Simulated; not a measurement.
**Si: further runs on the relaxed cell**

One table from this session's results is given with a row withheld; the runs are named, their logs left out.

The COD entry's cell or inner coordinates are ideal or old and differ from later refinements, so a difference from it is no clean test against experiment.

Method: DFT PBE, scalar-relativistic, plane waves, PAW.

1 further run of the same task is left out (set aside as unsound or not needed).

## The structure to begin with

The structure is cubic, space group Fd-3m (No. 227). Conventional cell: a = 5.470 Å, b = 5.470 Å, c = 5.470 Å, α = 90.00°, β = 90.00°, γ = 90.00°. Around Si (site symmetry -43m) lie 4 Si at 2.37 Å.

As a file:

```cif
data_structure
_symmetry_space_group_name_H-M 'P 1'
_symmetry_Int_Tables_number 1
_cell_length_a 3.8676
_cell_length_b 3.8676
_cell_length_c 3.8676
_cell_angle_alpha 60.000
_cell_angle_beta 60.000
_cell_angle_gamma 60.000
_cell_volume 40.91
loop_
_atom_site_label
_atom_site_type_symbol
_atom_site_fract_x
_atom_site_fract_y
_atom_site_fract_z
_atom_site_occupancy
Si1 Si 0.75000 0.75000 0.75000 1
Si2 Si 0.50000 0.50000 0.50000 1
```

This cell was relaxed beforehand with the same method: volume 20.45 Å³/atom, gap on the mesh 0.62 eV.

Set-up of the first run:

Input file input.yaml:

```yaml
crystal:
  lattice:
    - [0.0, 2.7348383258, 2.7348383258]
    - [2.7348383258, 0.0, 2.7348383258]
    - [2.7348383258, 2.7348383258, 0.0]
  atoms:
    - { symbol: Si, position: [0.75, 0.75, 0.75] }
    - { symbol: Si, position: [0.5, 0.5, 0.5] }
basis:
  ecutwfc: 420
kpoints:
  mp_grid: { grid: [10, 10, 10] }
  band_path:
    path:
      - [[0.0, 0.0, 0.0], [0.5, 0.0, 0.5], [0.625, 0.25, 0.625]]
      - [[0.375, 0.375, 0.75], [0.0, 0.0, 0.0], [0.5, 0.5, 0.5], [0.5, 0.25, 0.75], [0.5, 0.0, 0.5]]
    npoints: 14
hamiltonian:
  xc: pbe
scf:
  occupations: { method: gaussian, width: 0.02 }
  n_extra_bands: 6
output:
  forces: true
  stress: true
  eigenvalues: true
  populations: true
  dos: { projected: true, de: 0.02, nscf_kmesh: { grid: [15, 15, 15] } }
  bader: true
```

On the command line:

```
$ dft run input.yaml --threads 1 --pin off --max-ram 2560MiB --backend cpu --events-out ev --progress --plain --runs-dir out
```

Among the steps run: Bands, states and charges; Band edges anywhere in the zone; Levels beside the edges; Back to the database's cell; Point at V/V0 = 0.97; Volume × 1.03; The cell scaled to 0.94 of its volume; Volume × 1.06; Volume × 0.91; The cell scaled to 1.10 of its volume; The cell scaled to 0.88 of its volume.

One of the session's tables, all rows but one given; the rest of the session is left out.

```
volume (Å³/atom)  energy above the lowest point (meV/atom)  pressure (GPa)  gap on the mesh (eV)
          18.000                                     102.5           14.91                  0.38
          18.614                                      54.5           10.27                  0.44
          19.228                                         ?               ?                     ?
          19.841                                       5.5            2.92                  0.56
          20.455                                       0.0            0.03                  0.62
          21.068                                       4.7           -2.44                  0.66
          21.682                                      18.2           -4.54                  0.71
          22.500                                      47.5           -6.85                  0.76
```

Estimate the missing values for volume (Å³/atom) = 19.228.

Worked estimate for «energy above the lowest point (meV/atom)». A straight line through the neighbours (18.614, 54.5) and (19.841, 5.5) gives 54.5 + (5.5 − 54.5) × (19.228 − 18.614) / (19.841 − 18.614) = 30.0; a parabola fitted to 4 rows on both sides gives 22.9.

**Answer.** energy above the lowest point (meV/atom): 23.0; pressure (GPa): 6.30; gap on the mesh (eV): 0.51. In «energy above the lowest point (meV/atom)» the line misses by +7.0 and the parabola by -0.1.

To keep in mind: It is a Kohn-Sham gap, without temperature or zero-point motion. Absorption along x passes 10⁴ cm⁻¹ at 2.6 eV, beside a least direct gap of 2.55 eV on the SCF mesh; the indirect gap of 0.62 eV gives no absorption without phonons.

Time and hardware: 11 of the runs behind this (inputs of 2 atoms) took 1.1 to 28 s of wall time each (median 1.2 s), on one thread (processor not recorded). The program was a development build.
